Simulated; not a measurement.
**C3H8Al radical: single points with varied inputs**

How do the results and run time of C3H8Al radical respond when the settings are drawn wide?

Computed with an electronic-structure code, Gaussian basis. Level: the settings change from run to run.

1 further run of the same task is left out (it didn't finish). Runs told in other sessions of the task aren't counted.

## (1) The relaxed structure

The structure was relaxed beforehand with PBE0-D4 in a triple-zeta def2 set.

SMILES `C[CH](C)[AlH]`, 12 atoms, charge 0, spin multiplicity 2.

Atoms are counted from 1 here; the program's logs count them from 0.

Bond lengths: C1–C2 1.527 Å, C1–H5 1.094 Å, C1–H6 1.095 Å, C1–H7 1.098 Å, C2–C3 1.527 Å, C2–Al4 1.991 Å, C2–H8 1.095 Å, C3–H9 1.095 Å, C3–H10 1.094 Å, C3–H11 1.098 Å, Al4–H12 1.614 Å. Angles: C2–C1–H5 112.5°, C2–C1–H6 111.6°, C2–C1–H7 111.0°, H5–C1–H6 107.5°, H5–C1–H7 107.1°, H6–C1–H7 106.8°, C1–C2–C3 111.2°, C1–C2–Al4 108.8°, C1–C2–H8 109.0°, C3–C2–Al4 108.7°, C3–C2–H8 109.0°, Al4–C2–H8 110.1°, C2–C3–H9 111.6°, C2–C3–H10 112.5°, C2–C3–H11 111.0°, H9–C3–H10 107.5°, H9–C3–H11 106.8°, H10–C3–H11 107.1° and more.

## (2) SVWN5/aug-cc-pVDZ

Set apart from the defaults: multiplicity 4.

File in.yaml:

```yaml
crystal:
  periodic: [false, false, false]
  atoms:
    - {symbol: C, position_ang: [-0.203653, 0.841456, -1.018407]}
    - {symbol: C, position_ang: [0.067921, -0.500695, -0.341808]}
    - {symbol: C, position_ang: [0.968662, -0.330331, 0.879866]}
    - {symbol: Al, position_ang: [-1.665244, -1.284265, 0.245666]}
    - {symbol: H, position_ang: [-0.796586, 0.737907, -1.932325]}
    - {symbol: H, position_ang: [-0.739402, 1.527764, -0.353529]}
    - {symbol: H, position_ang: [0.734219, 1.338667, -1.297730]}
    - {symbol: H, position_ang: [0.558928, -1.168414, -1.057215]}
    - {symbol: H, position_ang: [0.495975, 0.293828, 1.646081]}
    - {symbol: H, position_ang: [1.227399, -1.285739, 1.346573]}
    - {symbol: H, position_ang: [1.911798, 0.161208, 0.608360]}
    - {symbol: H, position_ang: [-2.483118, -0.386386, 1.308368]}
basis:
  gaussian: {orbitals: aug-cc-pVDZ}
magnetization: {spin_polarized: true, initial_magnetization: 3}
hamiltonian: {xc: {name: SVWN5}}
output: {forces: true}
```

The run is started by

```bash
> dft run in.yaml --threads 4 --pin off --events-out ev --progress --plain --max-ram 10444MiB
```

What it wrote:

```text
Functional definition: SVWN5
  name "SVWN5"
  cite "Dirac, Proc. Camb. Phil. Soc. 26, 376 (1930) doi:10.1017/S0305004100016108"
  cite "Slater, Phys. Rev. 81, 385 (1951) doi:10.1103/PhysRev.81.385"
  cite "Vosko, Wilk & Nusair, Can. J. Phys. 58, 1200 (1980) doi:10.1139/p80-159"
  exchange = slater_x
  correlation = vwn5_c
1542 factors; their error is unknown
mean field evaluation 1: about -9745.5089 eV, gradient 7.1e1 eV
mean field evaluation 2: about -9498.7466 eV, gradient 1.7e2 eV
mean field evaluation 4: about -9766.2180 eV, gradient 3.0e1 eV
mean field evaluation 8: about -9773.5592 eV, gradient 5.0e-1 eV
mean field evaluation 16: about -9773.5069 eV, gradient 5.2e-4 eV
mean field -9773.50688599 eV, -359.1697533393 hartree, gradient 3.9e-5 eV, S^2 3.752050; 2 other end points of the search recorded, 0 dependent functions left out
the calculation of the forces begins
reference -9773.50699859 eV, -359.1697574771 hartree; 21, 18 occupied and 147, 150 virtual orbitals, 1542 factors
Total energy: -9773.50699859 eV, -359.1697574771 hartree
Atom 0 at    -0.203653     0.841456    -1.018407 Å, force    -0.626265    -0.991306     0.420039 eV/Å
Atom 1 at     0.067921    -0.500695    -0.341808 Å, force     2.896613     3.399283     0.309500 eV/Å
Atom 2 at     0.968662    -0.330331     0.879866 Å, force    -1.077378    -0.538349    -0.311337 eV/Å
Atom 3 at    -1.665244    -1.284265     0.245666 Å, force    -1.489027    -2.104415    -0.382286 eV/Å
Atom 4 at    -0.796586     0.737907    -1.932325 Å, force    -0.254296    -0.107624    -0.348130 eV/Å
Atom 5 at    -0.739402     1.527764    -0.353529 Å, force    -0.162000     0.305639     0.309443 eV/Å
Atom 6 at     0.734219     1.338667    -1.297730 Å, force     0.711768     0.147034    -0.106899 eV/Å
Atom 7 at     0.558928    -1.168414    -1.057215 Å, force    -0.482377    -1.034487    -0.340578 eV/Å
Atom 8 at     0.495975     0.293828     1.646081 Å, force    -0.176120     0.320598     0.285859 eV/Å
Atom 9 at     1.227399    -1.285739     1.346573 Å, force     0.053156    -0.414770     0.149572 eV/Å
Atom 10 at     1.911798     0.161208     0.608360 Å, force     0.542432     0.315989    -0.381144 eV/Å
Atom 11 at    -2.483118    -0.386386     1.308368 Å, force     0.063493     0.702408     0.395961 eV/Å
Dipole moment:     0.689609     0.479426    -0.129927 e Å
```

Wall time 2.7 s (4 threads of Arm Neoverse V2, shared host); peak memory 0.29 GiB.

Largest force 4.477 eV/Å, dipole 4.08 D, ⟨S²⟩ 3.752.

## (3) B3LYP/6-31G*

Options: restricted open-shell orbitals, finite nuclei, D3(BJ) with three-body dispersion, the search for lower states set to off.

Changes to in.yaml since step 2:

```diff
@@ -16,5 +16,6 @@
 basis:
-  gaussian: {orbitals: aug-cc-pVDZ}
-magnetization: {spin_polarized: true, initial_magnetization: 3}
-hamiltonian: {xc: {name: SVWN5}}
+  gaussian: {orbitals: "6-31G*", nuclear_model: gaussian}
+magnetization: {spin_polarized: false, initial_magnetization: 1}
+hamiltonian: {xc: {name: B3LYP}, dispersion: d3bjatm}
+scf: {lower_state_search: off}
 output: {forces: true}
```

Launched as before.

What it wrote:

```text
Functional definition: B3LYP
  name "B3LYP"
  cite "Stephens, Devlin, Chabalowski & Frisch, J. Phys. Chem. 98, 11623 (1994) doi:10.1021/j100096a001"
  cite "Becke, Phys. Rev. A 38, 3098 (1988) doi:10.1103/PhysRevA.38.3098"
  cite "Lee, Yang & Parr, Phys. Rev. B 37, 785 (1988) doi:10.1103/PhysRevB.37.785"
  cite "Vosko, Wilk & Nusair, Can. J. Phys. 58, 1200 (1980) doi:10.1139/p80-159"
  parameter a0 = 0.2
  parameter ax = 0.72
  parameter ac = 0.81
  exchange = (1 - a0 - ax)*slater_x + ax*b88_x + a0*exact_x
  correlation = (1 - ac)*vwn_rpa_c + ac*lyp_c
these checks for a lower state are left out or cut short: stability, starts, cluster_reference, orbital_swaps, neighbouring_geometries, increment
853 factors; integrals over basis functions are off by at most 5.0e-4 eV
mean field evaluation 1: about -9828.6405 eV, gradient 5.7e1 eV
mean field evaluation 2: about -9828.8784 eV, gradient 5.7e1 eV
mean field evaluation 4: about -9836.7011 eV, gradient 1.3e1 eV
mean field evaluation 8: about -9837.2821 eV, gradient 1.1e0 eV
mean field evaluation 16: about -9837.2862 eV, gradient 9.5e-5 eV
mean field -9837.28617400 eV, -361.5135989426 hartree, gradient 9.9e-6 eV, S^2 0.750000; 0 other end points of the search recorded, 0 dependent functions left out
the calculation of the forces begins
reference -9837.28642489 eV, -361.5136081623 hartree; 20, 19 occupied and 60, 61 virtual orbitals, 853 factors
Total energy: -9837.72542887 eV, -361.5297412613 hartree
Atom 0 at    -0.203653     0.841456    -1.018407 Å, force    -0.033770     0.177306    -0.086720 eV/Å
Atom 1 at     0.067921    -0.500695    -0.341808 Å, force    -0.010442    -0.166162    -0.096653 eV/Å
Atom 2 at     0.968662    -0.330331     0.879866 Å, force     0.118681     0.025543     0.159816 eV/Å
Atom 3 at    -1.665244    -1.284265     0.245666 Å, force    -0.193537    -0.171610     0.013194 eV/Å
Atom 4 at    -0.796586     0.737907    -1.932325 Å, force    -0.055496    -0.007078    -0.099175 eV/Å
Atom 5 at    -0.739402     1.527764    -0.353529 Å, force    -0.039277     0.071834     0.052714 eV/Å
Atom 6 at     0.734219     1.338667    -1.297730 Å, force     0.091363     0.059078    -0.034411 eV/Å
Atom 7 at     0.558928    -1.168414    -1.057215 Å, force     0.047305    -0.045389    -0.057392 eV/Å
Atom 8 at     0.495975     0.293828     1.646081 Å, force    -0.027929     0.060624     0.070828 eV/Å
Atom 9 at     1.227399    -1.285739     1.346573 Å, force     0.035250    -0.097362     0.047370 eV/Å
Atom 10 at     1.911798     0.161208     0.608360 Å, force     0.101755     0.049025    -0.017725 eV/Å
Atom 11 at    -2.483118    -0.386386     1.308368 Å, force    -0.033902     0.044191     0.048153 eV/Å
Dipole moment:     0.150734     0.003500    -0.091167 e Å
Checks for a lower state left out: stability, starts, cluster_reference, orbital_swaps, neighbouring_geometries, increment
```

Run time: 1.3 s. Hardware: 4 threads of Arm Neoverse V2, shared host.

Largest force 0.259 eV/Å, dipole 0.85 D.

## (4) rPW86-PBE/ANO-RCC-VTZP

Set apart from the defaults: coordinates scaled by 1.12, D4 dispersion, high accuracy, the search for lower states set to full.

File in.yaml:

```yaml
crystal:
  periodic: [false, false, false]
  atoms:
    - {symbol: C, position_ang: [-0.228091, 0.942431, -1.140616]}
    - {symbol: C, position_ang: [0.076072, -0.560778, -0.382825]}
    - {symbol: C, position_ang: [1.084901, -0.369970, 0.985450]}
    - {symbol: Al, position_ang: [-1.865073, -1.438377, 0.275146]}
    - {symbol: H, position_ang: [-0.892176, 0.826456, -2.164204]}
    - {symbol: H, position_ang: [-0.828130, 1.711095, -0.395953]}
    - {symbol: H, position_ang: [0.822326, 1.499307, -1.453458]}
    - {symbol: H, position_ang: [0.625999, -1.308624, -1.184080]}
    - {symbol: H, position_ang: [0.555492, 0.329087, 1.843610]}
    - {symbol: H, position_ang: [1.374687, -1.440027, 1.508161]}
    - {symbol: H, position_ang: [2.141214, 0.180553, 0.681363]}
    - {symbol: H, position_ang: [-2.781093, -0.432752, 1.465372]}
basis:
  gaussian: {orbitals: ANO-RCC-VTZP}
magnetization: {spin_polarized: true, initial_magnetization: 1}
hamiltonian: {xc: {name: rPW86-PBE}, dispersion: d4}
accuracy: high
scf: {lower_state_search: full}
output: {forces: true}
```

The command is unchanged.

What it wrote:

```text
Functional definition: rPW86-PBE
  name "rPW86-PBE"
  cite "Murray, Lee & Langreth, J. Chem. Theory Comput. 5, 2754 (2009) doi:10.1021/ct900365q"
  cite "Perdew, Burke & Ernzerhof, Phys. Rev. Lett. 77, 3865 (1996) doi:10.1103/PhysRevLett.77.3865"
  parent pbe
  exchange = rpw86_x
  correlation = pbe_c
4633 factors; integrals over basis functions are off by at most 3.5e-9 eV
mean field evaluation 1: about -9849.5797 eV, gradient 5.2e1 eV
mean field evaluation 2: about -9849.5742 eV, gradient 5.2e1 eV
mean field evaluation 4: about -9861.4621 eV, gradient 2.1e1 eV
mean field evaluation 8: about -9864.7959 eV, gradient 3.5e-1 eV
mean field evaluation 16: about -9864.7961 eV, gradient 5.6e-4 eV
mean field evaluation 32: about -9841.3671 eV, gradient 3.7e1 eV
mean field evaluation 64: about -9830.3497 eV, gradient 6.8e1 eV
mean field evaluation 96: about -9858.9548 eV, gradient 2.8e1 eV
mean field -9864.79605699 eV, -362.5245684953 hartree, gradient 6.3e-8 eV, S^2 0.752967; 3 other end points of the search recorded, 0 dependent functions left out
the calculation of the forces begins
reference -9864.79607845 eV, -362.5245692841 hartree; 20, 19 occupied and 216, 217 virtual orbitals, 4633 factors
Total energy: -9865.05771592 eV, -362.5341842837 hartree
Relativity: scalar
Atom 0 at    -0.228091     0.942431    -1.140616 Å, force     0.056634     0.497657    -0.100049 eV/Å
Atom 1 at     0.076072    -0.560778    -0.382825 Å, force     1.029556     0.431587    -0.368814 eV/Å
Atom 2 at     1.084901    -0.369970     0.985450 Å, force     0.317466     0.237120     0.322246 eV/Å
Atom 3 at    -1.865073    -1.438377     0.275146 Å, force     0.691222     1.308429     0.382489 eV/Å
Atom 4 at    -0.892176     0.826456    -2.164204 Å, force     1.581876     0.149026     2.467551 eV/Å
Atom 5 at    -0.828130     1.711095    -0.395953 Å, force     1.425279    -1.916338    -1.708724 eV/Å
Atom 6 at     0.822326     1.499307    -1.453458 Å, force    -2.429782    -1.371287     0.760755 eV/Å
Atom 7 at     0.625999    -1.308624    -1.184080 Å, force    -1.231839     1.814802     1.880900 eV/Å
Atom 8 at     0.555492     0.329087     1.843610 Å, force     1.176407    -1.669838    -2.109826 eV/Å
Atom 9 at     1.374687    -1.440027     1.508161 Å, force    -0.765711     2.497207    -1.338172 eV/Å
Atom 10 at     2.141214     0.180553     0.681363 Å, force    -2.505268    -1.294546     0.640429 eV/Å
Atom 11 at    -2.781093    -0.432752     1.465372 Å, force     0.654160    -0.683818    -0.828783 eV/Å
Dipole moment:     0.091178    -0.107162    -0.122843 e Å
```

Run time: 3.6 min. Hardware: 4 threads of Arm Neoverse V2, shared host; peak memory 2.6 GiB.

Largest force 2.937 eV/Å, dipole 0.90 D, ⟨S²⟩ 0.753.

## (5) SPW92/aug-cc-pVTZ

Set apart from the defaults: charge +1, multiplicity 1.

File in.yaml:

```yaml
crystal:
  periodic: [false, false, false]
  atoms:
    - {symbol: C, position_ang: [-0.203653, 0.841456, -1.018407]}
    - {symbol: C, position_ang: [0.067921, -0.500695, -0.341808]}
    - {symbol: C, position_ang: [0.968662, -0.330331, 0.879866]}
    - {symbol: Al, position_ang: [-1.665244, -1.284265, 0.245666]}
    - {symbol: H, position_ang: [-0.796586, 0.737907, -1.932325]}
    - {symbol: H, position_ang: [-0.739402, 1.527764, -0.353529]}
    - {symbol: H, position_ang: [0.734219, 1.338667, -1.297730]}
    - {symbol: H, position_ang: [0.558928, -1.168414, -1.057215]}
    - {symbol: H, position_ang: [0.495975, 0.293828, 1.646081]}
    - {symbol: H, position_ang: [1.227399, -1.285739, 1.346573]}
    - {symbol: H, position_ang: [1.911798, 0.161208, 0.608360]}
    - {symbol: H, position_ang: [-2.483118, -0.386386, 1.308368]}
basis:
  gaussian: {orbitals: aug-cc-pVTZ}
total_charge: 1
hamiltonian: {xc: {name: SPW92}}
output: {forces: true}
```

Launched as before.

What it wrote:

```text
Functional definition: SPW92
  name "SPW92"
  cite "Dirac, Proc. Camb. Phil. Soc. 26, 376 (1930) doi:10.1017/S0305004100016108"
  cite "Slater, Phys. Rev. 81, 385 (1951) doi:10.1103/PhysRev.81.385"
  cite "Perdew & Wang, Phys. Rev. B 45, 13244 (1992) doi:10.1103/PhysRevB.45.13244"
  exchange = slater_x
  correlation = pw_c
1455 factors; their error is unknown
mean field evaluation 1: about -9734.0456 eV, gradient 1.2e2 eV
mean field evaluation 2: about -9491.9747 eV, gradient 2.4e2 eV
mean field evaluation 4: about -9766.6617 eV, gradient 3.8e1 eV
mean field evaluation 8: about -9771.4287 eV, gradient 1.1e-1 eV
mean field evaluation 16: about -9771.3851 eV, gradient 7.1e-3 eV
mean field -9771.38509307 eV, -359.0917788876 hartree, gradient 1.9e-5 eV, S^2 0.000000; 0 other end points of the search recorded, 0 dependent functions left out
the calculation of the forces begins
reference -9771.38514552 eV, -359.0917808151 hartree; 19, 19 occupied and 353, 353 virtual orbitals, 1455 factors
Total energy: -9771.38514552 eV, -359.0917808151 hartree
Atom 0 at    -0.203653     0.841456    -1.018407 Å, force    -1.029860    -0.768228     0.317753 eV/Å
Atom 1 at     0.067921    -0.500695    -0.341808 Å, force     1.479505     0.127801    -0.837633 eV/Å
Atom 2 at     0.968662    -0.330331     0.879866 Å, force    -1.140970    -0.659493     0.141853 eV/Å
Atom 3 at    -1.665244    -1.284265     0.245666 Å, force     0.717372     1.642547     0.573323 eV/Å
Atom 4 at    -0.796586     0.737907    -1.932325 Å, force    -0.063644     0.033345    -0.259088 eV/Å
Atom 5 at    -0.739402     1.527764    -0.353529 Å, force    -0.084012     0.277090     0.182031 eV/Å
Atom 6 at     0.734219     1.338667    -1.297730 Å, force     0.342273    -0.094479     0.093525 eV/Å
Atom 7 at     0.558928    -1.168414    -1.057215 Å, force     0.064960    -0.191862    -0.158737 eV/Å
Atom 8 at     0.495975     0.293828     1.646081 Å, force    -0.055137     0.248695     0.228692 eV/Å
Atom 9 at     1.227399    -1.285739     1.346573 Å, force     0.160302    -0.190005     0.103085 eV/Å
Atom 10 at     1.911798     0.161208     0.608360 Å, force     0.088039     0.159869    -0.318741 eV/Å
Atom 11 at    -2.483118    -0.386386     1.308368 Å, force    -0.478828    -0.585282    -0.066064 eV/Å
Dipole moment:    -0.610907    -0.656336    -0.027953 e Å
```

It took 3.6 s on 4 threads of Arm Neoverse V2, shared host; peak memory 0.6 GiB.

Largest force 1.882 eV/Å.

## (6) r2SCAN50/def2-TZVPD

Options: multiplicity 4, D3(BJ) with three-body dispersion, the search for lower states set to full.

Changes to in.yaml since step 5:

```diff
@@ -16,5 +16,5 @@
 basis:
-  gaussian: {orbitals: aug-cc-pVTZ}
-total_charge: 1
-hamiltonian: {xc: {name: SPW92}}
-output: {forces: true}
+  gaussian: {orbitals: def2-TZVPD}
+magnetization: {spin_polarized: true, initial_magnetization: 3}
+hamiltonian: {xc: {name: r2SCAN50}, dispersion: d3bjatm}
+scf: {lower_state_search: full}
```

Launched as before.

What it wrote:

```text
Functional definition: r2SCAN50
  name "r2SCAN50"
  cite "Bursch, Neugebauer, Ehlert & Grimme, J. Chem. Phys. 156, 134105 (2022) doi:10.1063/5.0086040"
  cite "Furness, Kaplan, Ning, Perdew & Sun, J. Phys. Chem. Lett. 11, 8208 (2020) doi:10.1021/acs.jpclett.0c02405"
  cite "Furness, Kaplan, Ning, Perdew & Sun, J. Phys. Chem. Lett. 11, 9248 (2020) doi:10.1021/acs.jpclett.0c03077"
  parent r2scan
  parameter a = 0.5
  parameter k0 = 0.174
  parameter k1 = 0.065
  parameter a1 = 4.9479
  exchange = (1 - a)*r2scan_x(k0 = k0, k1 = k1, a1 = a1) + a*exact_x
  correlation = r2scan_c
1405 factors; their error is unknown
mean field evaluation 1: about -9824.7289 eV, gradient 3.4e1 eV
mean field evaluation 2: about -9825.9514 eV, gradient 3.1e1 eV
mean field evaluation 4: about -9831.0716 eV, gradient 2.0e0 eV
mean field evaluation 8: about -9831.1079 eV, gradient 1.5e-1 eV
mean field evaluation 16: about -9831.1273 eV, gradient 4.5e-3 eV
mean field evaluation 32: about -9830.0817 eV, gradient 8.9e0 eV
mean field evaluation 64: about -9831.1092 eV, gradient 6.1e-2 eV
mean field evaluation 96: about -9831.1273 eV, gradient 7.1e-4 eV
mean field -9831.12726541 eV, -361.2872632263 hartree, gradient 4.7e-5 eV, S^2 3.762567; 4 other end points of the search recorded, 0 dependent functions left out
reference -9831.12727894 eV, -361.2872637237 hartree; 21, 18 occupied and 205, 208 virtual orbitals, 1405 factors
Total energy: -9831.21581429 eV, -361.2905173376 hartree
```

Run time: 37 s. Hardware: 4 threads of Arm Neoverse V2, shared host; peak memory 0.91 GiB.

⟨S²⟩ 3.763.

## (7) r2SCANh/def2-SVP

Options: multiplicity 4, atoms shaken by 0.08 Å, finite nuclei, relativity set to none, the search for lower states set to off.

File in.yaml:

```yaml
crystal:
  periodic: [false, false, false]
  atoms:
    - {symbol: C, position_ang: [-0.075100, 0.805843, -0.961427]}
    - {symbol: C, position_ang: [0.067743, -0.452775, -0.173846]}
    - {symbol: C, position_ang: [1.057593, -0.323900, 0.841179]}
    - {symbol: Al, position_ang: [-1.760224, -1.234688, 0.268126]}
    - {symbol: H, position_ang: [-0.826199, 0.723455, -1.871282]}
    - {symbol: H, position_ang: [-0.710458, 1.526368, -0.159935]}
    - {symbol: H, position_ang: [0.866858, 1.227518, -1.450396]}
    - {symbol: H, position_ang: [0.673540, -1.193505, -0.972506]}
    - {symbol: H, position_ang: [0.584412, 0.327886, 1.681744]}
    - {symbol: H, position_ang: [1.206685, -1.334436, 1.382961]}
    - {symbol: H, position_ang: [1.982748, 0.167165, 0.684549]}
    - {symbol: H, position_ang: [-2.587856, -0.286518, 1.300568]}
basis:
  gaussian: {orbitals: def2-SVP, nuclear_model: gaussian}
magnetization: {spin_polarized: true, initial_magnetization: 3}
hamiltonian: {xc: {name: r2SCANh}, pseudopotentials: {relativity: none}}
scf: {lower_state_search: off}
```

Launched as before.

What it wrote:

```text
Functional definition: r2SCANh
  name "r2SCANh"
  cite "Bursch, Neugebauer, Ehlert & Grimme, J. Chem. Phys. 156, 134105 (2022) doi:10.1063/5.0086040"
  cite "Furness, Kaplan, Ning, Perdew & Sun, J. Phys. Chem. Lett. 11, 8208 (2020) doi:10.1021/acs.jpclett.0c02405"
  cite "Furness, Kaplan, Ning, Perdew & Sun, J. Phys. Chem. Lett. 11, 9248 (2020) doi:10.1021/acs.jpclett.0c03077"
  parent r2scan
  parameter a = 0.1
  parameter k0 = 0.174
  parameter k1 = 0.065
  parameter a1 = 4.9479
  exchange = (1 - a)*r2scan_x(k0 = k0, k1 = k1, a1 = a1) + a*exact_x
  correlation = r2scan_c
these checks for a lower state are left out or cut short: stability, starts, cluster_reference, orbital_swaps, neighbouring_geometries, increment
1131 factors; their error is unknown
mean field evaluation 1: about -9816.5255 eV, gradient 3.8e1 eV
mean field evaluation 2: about -9804.7933 eV, gradient 5.8e1 eV
mean field evaluation 4: about -9824.2674 eV, gradient 5.2e0 eV
mean field evaluation 8: about -9824.4785 eV, gradient 2.5e-1 eV
mean field evaluation 16: about -9824.4817 eV, gradient 1.4e-3 eV
mean field -9824.48165999 eV, -361.0430417317 hartree, gradient 2.1e-6 eV, S^2 3.757044; 0 other end points of the search recorded, 0 dependent functions left out
reference -9824.48167344 eV, -361.0430422262 hartree; 21, 18 occupied and 79, 82 virtual orbitals, 1131 factors
Total energy: -9824.48167344 eV, -361.0430422262 hartree
Checks for a lower state left out: stability, starts, cluster_reference, orbital_swaps, neighbouring_geometries, increment
```

It took 2.7 s on 4 threads of Arm Neoverse V2, shared host.

⟨S²⟩ 3.757.

[end of part 1 of 2]
